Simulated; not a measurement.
# AlCu: the cost of one run

Computed with an electronic-structure code (DFT PBE, scalar-relativistic, plane waves, PAW, unless a step's input says otherwise).

4 further runs of the same task are left out: 2 that didn't finish, 2 set aside as unsound or not needed.

## Step 1: The system as given

It takes space group Pm-3m (No. 221, cubic). The conventional cell has a = 2.993 Å, b = 2.993 Å, c = 2.993 Å, α = 90.00°, β = 90.00°, γ = 90.00°. Al (site symmetry m-3m) is surrounded by 8 Cu at 2.59 Å. Cu (site symmetry m-3m) is surrounded by 8 Al at 2.59 Å.

As a file:

```cif
data_structure
_symmetry_space_group_name_H-M 'Pm-3m'
_symmetry_Int_Tables_number 221
_cell_length_a 2.9926
_cell_length_b 2.9926
_cell_length_c 2.9926
_cell_angle_alpha 90.000
_cell_angle_beta 90.000
_cell_angle_gamma 90.000
_cell_volume 26.80
loop_
_atom_site_label
_atom_site_type_symbol
_atom_site_symmetry_multiplicity
_atom_site_Wyckoff_symbol
_atom_site_fract_x
_atom_site_fract_y
_atom_site_fract_z
_atom_site_occupancy
Al1 Al 1 a 0.00000 0.00000 0.00000 1
Cu1 Cu 1 b 0.50000 0.50000 0.50000 1
```

It goes back to an entry of the Materials Project, which need not be the stable form.

It is the result of an earlier relaxation at this level (volume 13.40 Å³/atom; gap on the mesh: none (metal)).

## Step 2: The reference cell

The reference gives a free energy of -7162.9701 eV, pressure 0.04 GPa, largest force 0.000 eV/Å and gap on the mesh none (metal). It was computed beforehand with the settings of the runs below.

## Step 3: Next: a strain scan

The cell is strained by ε times the Voigt pattern (0, 0, 0, 0, 0, 1) (xx, yy, zz, yz, xz, xy; engineering shear), with fractional coordinates fixed (clamped ions). The stress on the pattern is the sum of the stress components weighted by it, tension positive.

## Step 4: Point ε = -0.0600

input.yaml reads:

```yaml
crystal:
  lattice:
    - [2.992609297, -0.0897782789, 0.0]
    - [-0.0897782789, 2.992609297, 0.0]
    - [0.0, 0.0, 2.992609297]
  atoms:
    - { symbol: Al, position: [0.0, 0.0, 0.0] }
    - { symbol: Cu, position: [0.5, 0.5, 0.5] }
basis:
  ecutwfc: 420
kpoints:
  mp_grid: { grid: [20, 20, 20] }
hamiltonian:
  xc: pbe
scf:
  occupations: { method: gaussian, width: 0.15 }
output:
  forces: true
  stress: true
  eigenvalues: true
```

Started as:

```sh
$ dft run input.yaml --threads 1 --pin off --max-ram 2560MiB --backend cpu --events-out ev --progress --plain --runs-dir out
```

What time and memory should one allow on 1 thread of AMD EPYC 7R43 (Zen 3), shared host?

About 26 s, with a peak of 0.73 GiB.
